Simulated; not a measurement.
**Ba3Ca (Pm-3m): test of the smearing width from a Python script**

How much does the smearing width move the energy of Ba3Ca (Pm-3m)? A script is to give a test of the smearing width; the system is Ba3Ca (Pm-3m).

All numbers are computed with the Python package of the program. Level of theory: DFT LDA, plane waves, PAW.

## Step 1: Starting point

It takes space group Pm-3m (No. 221, cubic). The conventional cell has a = 6.255 Å, b = 6.255 Å, c = 6.255 Å, α = 90.00°, β = 90.00°, γ = 90.00°. Ba (site symmetry 4/mmm) has 8 Ba at 4.42 Å and 4 Ca at 4.42 Å as nearest neighbours. Ca (site symmetry m-3m) is surrounded by 12 Ba at 4.42 Å.

No structure file is read: the coordinates are typed or built in the script.

## Step 2: The script

The input, ba3ca_smear.py:

```python
"""How the energy of Ba3Ca depends on the smearing."""

import warnings

import dft as az
import pandas as pd

warnings.simplefilter("ignore", az.DeckWarning)

crystal = (
    az.Lattice.of((6.25493123, 0.0, 0.0), (0.0, 6.25493123, 0.0), (0.0, 0.0, 6.25493123))
    .atom("Ba", (0.0, 0.5, 0.5))
    .atom("Ba", (0.5, 0.0, 0.5))
    .atom("Ba", (0.5, 0.5, 0.0))
    .atom("Ca", (0.0, 0.0, 0.0))
)

base = (
    crystal.calculation()
    .functional("lda")
    .accuracy("low")
    .kpoints(5, center="monkhorst-pack")
    .initial_density(normalization="cell")
    .scf(extra_bands=16)
    .stress()
)

rows = []
for value in [0.5, 0.3, 0.2, 0.1]:
    rep = base.occupations("methfessel_paxton", width=value).run(threads=1).report
    rows.append((value, rep["free_energy_ev"] / len(rep["lattice"]["sites"]), rep["n_iterations"], sum(rep["stress_gpa"][i][i] for i in range(3)) / 3, rep["n_kpoints"]))

table = pd.DataFrame(rows, columns=["width (eV)", "F/atom (eV)", "iterations", "P (GPa)", "k-points"])
print(table.round(5).to_string(index=False))

# differences from the last row
for row in rows[:-1]:
    shift = 1000 * (row[1] - rows[-1][1])
    print(f"{row[0]}: {shift:+.2f} meV/atom" + ("  (within 2 meV)" if abs(shift) < 2 else ""))
```

## Step 3: The calls as engine input

The engine receives this input (first run):

```yaml
crystal:
  lattice:
    - [6.25493123, 0.0, 0.0]
    - [0.0, 6.25493123, 0.0]
    - [0.0, 0.0, 6.25493123]
  atoms:
    - { symbol: Ba, position: [0.0, 0.5, 0.5] }
    - { symbol: Ba, position: [0.5, 0.0, 0.5] }
    - { symbol: Ba, position: [0.5, 0.5, 0.0] }
    - { symbol: Ca, position: [0.0, 0.0, 0.0] }
accuracy: low
kpoints:
  mp_grid:
    grid: [5, 5, 5]
    shift: [0.0, 0.0, 0.0]
hamiltonian:
  xc: lda
scf:
  n_extra_bands: 16
  occupations:
    method: methfessel_paxton
    width: 0.5
  initial_density:
    normalization: cell
output:
  stress: true
```

## Step 4: The run

Launch:

```console
$ python ba3ca_smear.py
```

Standard output:

```text
 width (eV)  F/atom (eV)  iterations  P (GPa)  k-points
        0.5  -4777.73232           7 -1.73852        10
        0.3  -4777.73086           7 -1.69816        10
        0.2  -4777.73050           7 -1.65870        10
        0.1  -4777.72786           8 -1.61500        10
0.5: -4.47 meV/atom
0.3: -3.00 meV/atom
0.2: -2.64 meV/atom
```

Run time: 15 s. Hardware: 1 thread of Arm Neoverse V2, shared host; peak memory 0.52 GiB.

## Step 5: Inputs of later runs

The engine's inputs for the other runs:

Run 2, against run 1:

```diff
@@ -22 +22 @@
-    width: 0.5
+    width: 0.3
```

Run 3, against run 1:

```diff
@@ -22 +22 @@
-    width: 0.5
+    width: 0.2
```

Run 4, against run 1:

```diff
@@ -22 +22 @@
-    width: 0.5
+    width: 0.1
```

## Step 6: The runs side by side

From the records of these 4 runs:

```csv
run,width (eV),energy from run 4 (meV/atom),the same at zero width (meV/atom),pressure (GPa),SCF cycles,CPU time (s)
1,0.5,-4.47,-3.84,-1.74,7,3.5
2,0.3,-3.00,-3.95,-1.70,7,3.3
3,0.2,-2.64,-3.00,-1.66,7,3.5
4,0.1,0.00,0.00,-1.61,8,3.5
```

Energies are free energies F = E - TS of the smeared occupations. 

## Step 7: Summary of results

```
                              quantity           value
                         runs compared               4
       last run but one, from the last  -2.64 meV/atom
within 5 meV/atom of the last run from             0.5
```

In words: Going from 0.1 to 0.5 eV changes F by -4.5 meV an atom. This scheme is built to cancel the term in the square of the width, so the shifts stay small and are partly the mesh's error. The pressure moves from -1.61 to -1.74 GPa. For a metal this k-point mesh is coarse: on a finer one energies can move by several to tens of meV an atom and pressures by half a GPa or more, differences at one mesh by less. The narrowest width needs the finest mesh, so the last row is no converged reference. Pressure is positive in compression. The structure comes from a database of computed cells and needn't be a stable or known phase.
